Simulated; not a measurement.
# CH7NOSi: one molecule under many settings, part 2 of 2

Gaussian basis; the settings change from run to run.

**7. PBE/6-31G***

Options: unrestricted orbitals, the search for lower states set to full.

File in.yaml:

```yaml
crystal:
  periodic: [false, false, false]
  atoms:
    - {symbol: C, position_ang: [-1.110041, 1.070246, -0.269718]}
    - {symbol: N, position_ang: [-0.615588, -0.029206, 0.528698]}
    - {symbol: Si, position_ang: [0.973716, -0.645376, 0.489722]}
    - {symbol: O, position_ang: [1.353392, -1.734323, -0.692835]}
    - {symbol: H, position_ang: [-1.640544, 0.746958, -1.174166]}
    - {symbol: H, position_ang: [-0.270416, 1.694601, -0.586123]}
    - {symbol: H, position_ang: [-1.785675, 1.709471, 0.306974]}
    - {symbol: H, position_ang: [-1.343985, -0.602044, 0.924861]}
    - {symbol: H, position_ang: [1.190481, -1.406913, 1.739150]}
    - {symbol: H, position_ang: [1.855315, 0.544623, 0.340092]}
    - {symbol: H, position_ang: [1.458646, -1.405037, -1.586056]}
basis:
  gaussian: {orbitals: "6-31G*"}
magnetization: {spin_polarized: true, initial_magnetization: 0}
hamiltonian: {xc: {name: PBE}}
scf: {lower_state_search: full}
output: {forces: true}
```

Command:

```bash
dft run in.yaml --threads 2 --pin off --events-out ev --progress --plain --max-ram 4352MiB
```

What it wrote, shortened:

```text
Functional definition: PBE
  name "PBE"
  cite "Perdew, Burke & Ernzerhof, Phys. Rev. Lett. 77, 3865 (1996) doi:10.1103/PhysRevLett.77.3865"
  parent pbe
[...]
1004 factors; their error is unknown
[...]
mean field -12556.62220914 eV, -461.4473550016 hartree, gradient 5.7e-5 eV, S^2 0.000000; 0 other end points of the search recorded, 0 dependent functions left out
[...]
reference -12556.62224134 eV, -461.4473561849 hartree; 21, 21 occupied and 57, 57 virtual orbitals, 1004 factors
Total energy: -12556.62224134 eV, -461.4473561849 hartree
Atom 0 at    -1.110041     1.070246    -0.269718 Å, force    -0.039858     0.008283    -0.002452 eV/Å
Atom 1 at    -0.615588    -0.029206     0.528698 Å, force    -0.069543     0.323768     0.103642 eV/Å
Atom 2 at     0.973716    -0.645376     0.489722 Å, force     0.280057     0.234652     0.261333 eV/Å
Atom 3 at     1.353392    -1.734323    -0.692835 Å, force     0.186391    -1.077225     0.153595 eV/Å
Atom 4 at    -1.640544     0.746958    -1.174166 Å, force    -0.208209    -0.085378    -0.336337 eV/Å
Atom 5 at    -0.270416     1.694601    -0.586123 Å, force     0.285600     0.202603    -0.095450 eV/Å
Atom 6 at    -1.785675     1.709471     0.306974 Å, force    -0.255251     0.242414     0.188022 eV/Å
Atom 7 at    -1.343985    -0.602044     0.924861 Å, force    -0.410781    -0.338663     0.228726 eV/Å
Atom 8 at     1.190481    -1.406913     1.739150 Å, force     0.018359    -0.138298     0.221968 eV/Å
Atom 9 at     1.855315     0.544623     0.340092 Å, force     0.135972     0.286525     0.028111 eV/Å
Atom 10 at     1.458646    -1.405037    -1.586056 Å, force     0.077264     0.341317    -0.751158 eV/Å
Dipole moment:    -0.288091     0.233678    -0.260523 e Å
```

Wall time 2 s (2 threads of Arm Neoverse V2, shared host).

Largest force 1.104 eV/Å, dipole 2.18 D, ⟨S²⟩ 0.000.

**8. r2SCAN50/def2-TZVPD**

Options: high accuracy.

in.yaml: that of step 7 with these lines changed.

```diff
@@ -15,6 +15,4 @@
 basis:
-  gaussian: {orbitals: "6-31G*"}
-magnetization: {spin_polarized: true, initial_magnetization: 0}
-hamiltonian: {xc: {name: PBE}}
-scf: {lower_state_search: full}
-output: {forces: true}
+  gaussian: {orbitals: def2-TZVPD}
+hamiltonian: {xc: {name: r2SCAN50}}
+accuracy: high
```

Same command.

What it wrote, shortened:

```text
Functional definition: r2SCAN50
  name "r2SCAN50"
  cite "Bursch, Neugebauer, Ehlert & Grimme, J. Chem. Phys. 156, 134105 (2022) doi:10.1063/5.0086040"
  cite "Furness, Kaplan, Ning, Perdew & Sun, J. Phys. Chem. Lett. 11, 8208 (2020) doi:10.1021/acs.jpclett.0c02405"
  cite "Furness, Kaplan, Ning, Perdew & Sun, J. Phys. Chem. Lett. 11, 9248 (2020) doi:10.1021/acs.jpclett.0c03077"
  parent r2scan
[...]
3717 factors; integrals over basis functions are off by at most 4.0e-9 eV
[...]
mean field -12565.33287561 eV, -461.7674660903 hartree, gradient 5.6e-8 eV, S^2 0.000000; 0 other end points of the search recorded, 0 dependent functions left out
reference -12565.33287643 eV, -461.7674661202 hartree; 21, 21 occupied and 199, 199 virtual orbitals, 3717 factors
Total energy: -12565.33287643 eV, -461.7674661202 hartree
```

It took 22 s on 2 threads of Arm Neoverse V2, shared host; peak memory 1.4 GiB.

**9. PBE0/ANO-RCC-VTZP**

This run has charge -1, multiplicity 2, a grid of angular degree 23, finite nuclei.

in.yaml: that of step 8 with these lines changed.

```diff
@@ -15,4 +15,6 @@
 basis:
-  gaussian: {orbitals: def2-TZVPD}
-hamiltonian: {xc: {name: r2SCAN50}}
-accuracy: high
+  gaussian: {orbitals: ANO-RCC-VTZP, final_grid: {core_spheres: 8, valence_spheres: 7, degree: 23}, nuclear_model: gaussian}
+total_charge: -1
+magnetization: {spin_polarized: true, initial_magnetization: 1}
+hamiltonian: {xc: {name: PBE0}}
+output: {forces: true}
```

Same command.

What it wrote, shortened:

```text
Functional definition: PBE0
  name "PBE0"
  cite "Adamo & Barone, J. Chem. Phys. 110, 6158 (1999) doi:10.1063/1.478522"
  cite "Perdew, Burke & Ernzerhof, Phys. Rev. Lett. 77, 3865 (1996) doi:10.1103/PhysRevLett.77.3865"
  parent pbe
[...]
1448 factors; their error is unknown
[...]
mean field -12579.94441728 eV, -462.3044303423 hartree, gradient 2.4e-5 eV, S^2 0.750177; 9 other end points of the search recorded, 0 dependent functions left out
[...]
reference -12579.94446158 eV, -462.3044319705 hartree; 22, 21 occupied and 200, 201 virtual orbitals, 1448 factors
Total energy: -12579.94446158 eV, -462.3044319705 hartree
Relativity: scalar
Atom 0 at    -1.110041     1.070246    -0.269718 Å, force     0.024369     0.010234    -0.027526 eV/Å
Atom 1 at    -0.615588    -0.029206     0.528698 Å, force    -0.046470     0.134242     0.339698 eV/Å
Atom 2 at     0.973716    -0.645376     0.489722 Å, force    -0.052881    -0.001419    -0.645844 eV/Å
Atom 3 at     1.353392    -1.734323    -0.692835 Å, force     0.112095    -0.263271     0.596659 eV/Å
Atom 4 at    -1.640544     0.746958    -1.174166 Å, force     0.035899    -0.003411    -0.032934 eV/Å
Atom 5 at    -0.270416     1.694601    -0.586123 Å, force    -0.046678    -0.033678    -0.062234 eV/Å
Atom 6 at    -1.785675     1.709471     0.306974 Å, force    -0.073244     0.033099     0.053146 eV/Å
Atom 7 at    -1.343985    -0.602044     0.924861 Å, force    -0.003248    -0.013447    -0.088171 eV/Å
Atom 8 at     1.190481    -1.406913     1.739150 Å, force     0.028331    -0.034290     0.120257 eV/Å
Atom 9 at     1.855315     0.544623     0.340092 Å, force     0.053840    -0.014865     0.188523 eV/Å
Atom 10 at     1.458646    -1.405037    -1.586056 Å, force    -0.032014     0.186806    -0.441574 eV/Å
Dipole moment:     0.107092     0.191536     1.361983 e Å
```

It took 26 s on 2 threads of Arm Neoverse V2, shared host; peak memory 1 GiB.

Largest force 0.662 eV/Å, ⟨S²⟩ 0.750.

**10. PBE0/aug-pcseg-2**


File in.yaml:

```yaml
crystal:
  periodic: [false, false, false]
  atoms:
    - {symbol: C, position_ang: [-1.056417, 1.245094, -0.253546]}
    - {symbol: N, position_ang: [-0.698689, 0.022874, 0.244795]}
    - {symbol: Si, position_ang: [0.847971, -0.878398, 0.679980]}
    - {symbol: O, position_ang: [1.660885, -1.734073, -0.810170]}
    - {symbol: H, position_ang: [-1.928554, 0.741640, -0.951369]}
    - {symbol: H, position_ang: [-0.085521, 1.768392, -0.569029]}
    - {symbol: H, position_ang: [-1.567972, 1.827858, 0.555854]}
    - {symbol: H, position_ang: [-1.019368, -1.008926, 0.831006]}
    - {symbol: H, position_ang: [1.236415, -1.501165, 1.640232]}
    - {symbol: H, position_ang: [1.909246, 0.672365, 0.435596]}
    - {symbol: H, position_ang: [1.551743, -1.285200, -1.848084]}
basis:
  gaussian: {orbitals: aug-pcseg-2}
hamiltonian: {xc: {name: PBE0}}
output: {forces: true}
```

The command is unchanged.

What it wrote, shortened:

```text
Functional definition: PBE0
  name "PBE0"
  cite "Adamo & Barone, J. Chem. Phys. 110, 6158 (1999) doi:10.1063/1.478522"
  cite "Perdew, Burke & Ernzerhof, Phys. Rev. Lett. 77, 3865 (1996) doi:10.1103/PhysRevLett.77.3865"
  parent pbe
[...]
1358 factors; their error is unknown
[...]
mean field -12553.94210415 eV, -461.3488629598 hartree, gradient 3.8e-5 eV, S^2 0.000000; 0 other end points of the search recorded, 0 dependent functions left out
[...]
reference -12553.94216019 eV, -461.3488650192 hartree; 21, 21 occupied and 328, 328 virtual orbitals, 1358 factors
Total energy: -12553.94216019 eV, -461.3488650192 hartree
Atom 0 at    -1.056417     1.245094    -0.253546 Å, force    -3.578888     0.103412    -0.417690 eV/Å
Atom 1 at    -0.698689     0.022874     0.244795 Å, force     5.839338   -11.322704     5.602138 eV/Å
Atom 2 at     0.847971    -0.878398     0.679980 Å, force     0.874646    10.575120   -14.000331 eV/Å
Atom 3 at     1.660885    -1.734073    -0.810170 Å, force    -2.169390     2.345134    -1.558577 eV/Å
Atom 4 at    -1.928554     0.741640    -0.951369 Å, force     1.945685     3.150131     0.248275 eV/Å
Atom 5 at    -0.085521     1.768392    -0.569029 Å, force    -1.652673    -0.683257    -0.289667 eV/Å
Atom 6 at    -1.567972     1.827858     0.555854 Å, force     0.317350     0.207404    -0.915527 eV/Å
Atom 7 at    -1.019368    -1.008926     0.831006 Å, force    -2.358461     4.722880    -2.173345 eV/Å
Atom 8 at     1.236415    -1.501165     1.640232 Å, force     1.888919    -5.180179     7.377150 eV/Å
Atom 9 at     1.909246     0.672365     0.435596 Å, force    -1.278640    -2.206305     0.909291 eV/Å
Atom 10 at     1.551743    -1.285200    -1.848084 Å, force     0.172114    -1.711635     5.218283 eV/Å
Dipole moment:    -0.549199    -0.026933     0.191217 e Å
```

Run time: 12 s. Hardware: 2 threads of Arm Neoverse V2, shared host; peak memory 1.2 GiB.

Largest force 17.567 eV/Å, dipole 2.80 D.

**11. The runs in one table**

| level | charge | multiplicity | geometry | functions | energy (eV) | time |
| --- | --- | --- | --- | --- | --- | --- |
| PBE-QIDH/ANO-RCC-VTZP | 0 | 1 | shaken | 222 | -12572.927 | 26 s |
| B3LYP5/aug-cc-pVTZ | 0 | 1 | relaxed | 349 | -12566.323 | 12 s |
| B97/def2-TZVPP | 0 | 1 | relaxed | 233 | -12567.264 | 8.5 s |
| SVWN5/def2-SVPD | 0 | 1 | relaxed, point charge | 143 | -12493.437 | 1.4 s |
| SVWN5/cc-pVDZ | 0 | 1 | relaxed | 95 | -12497.538 | 0.9 s |
| PBE/6-31G* | 0 | 1 | relaxed | 78 | -12556.622 | 2 s |
| r2SCAN50/def2-TZVPD | 0 | 1 | relaxed | 220 | -12565.333 | 22 s |
| PBE0/ANO-RCC-VTZP | -1 | 2 | relaxed | 222 | -12579.944 | 26 s |
| PBE0/aug-pcseg-2 | 0 | 1 | shaken | 349 | -12553.942 | 12 s |

**12. Outcome**

What follows sums up all 2 parts.

| quantity | value |
| --- | --- |
| runs | 9 |
| quickest | SVWN5/cc-pVDZ, 0.9 s |
| slowest | PBE0/ANO-RCC-VTZP, 26 s |
| spread of total energies, same state and geometry | 69.7 eV |
| dipole, same state and geometry | 1.97 to 2.18 D |

What this shows: Run time spans a factor of 29, from SVWN5/cc-pVDZ to PBE0/ANO-RCC-VTZP. The jobs differ in tasks and options as well as level. The totals spread over 70 eV; they can't be compared across methods or bases. At the PBE0-D4/def2-TZVP geometry and in the same state, runs without warnings or point charges leave forces up to 1.15 eV/Å (SVWN5/cc-pVDZ), against 17.6 eV/Å where the atoms were moved. At that geometry and state the dipole changes by 11 % between the lowest and highest value.
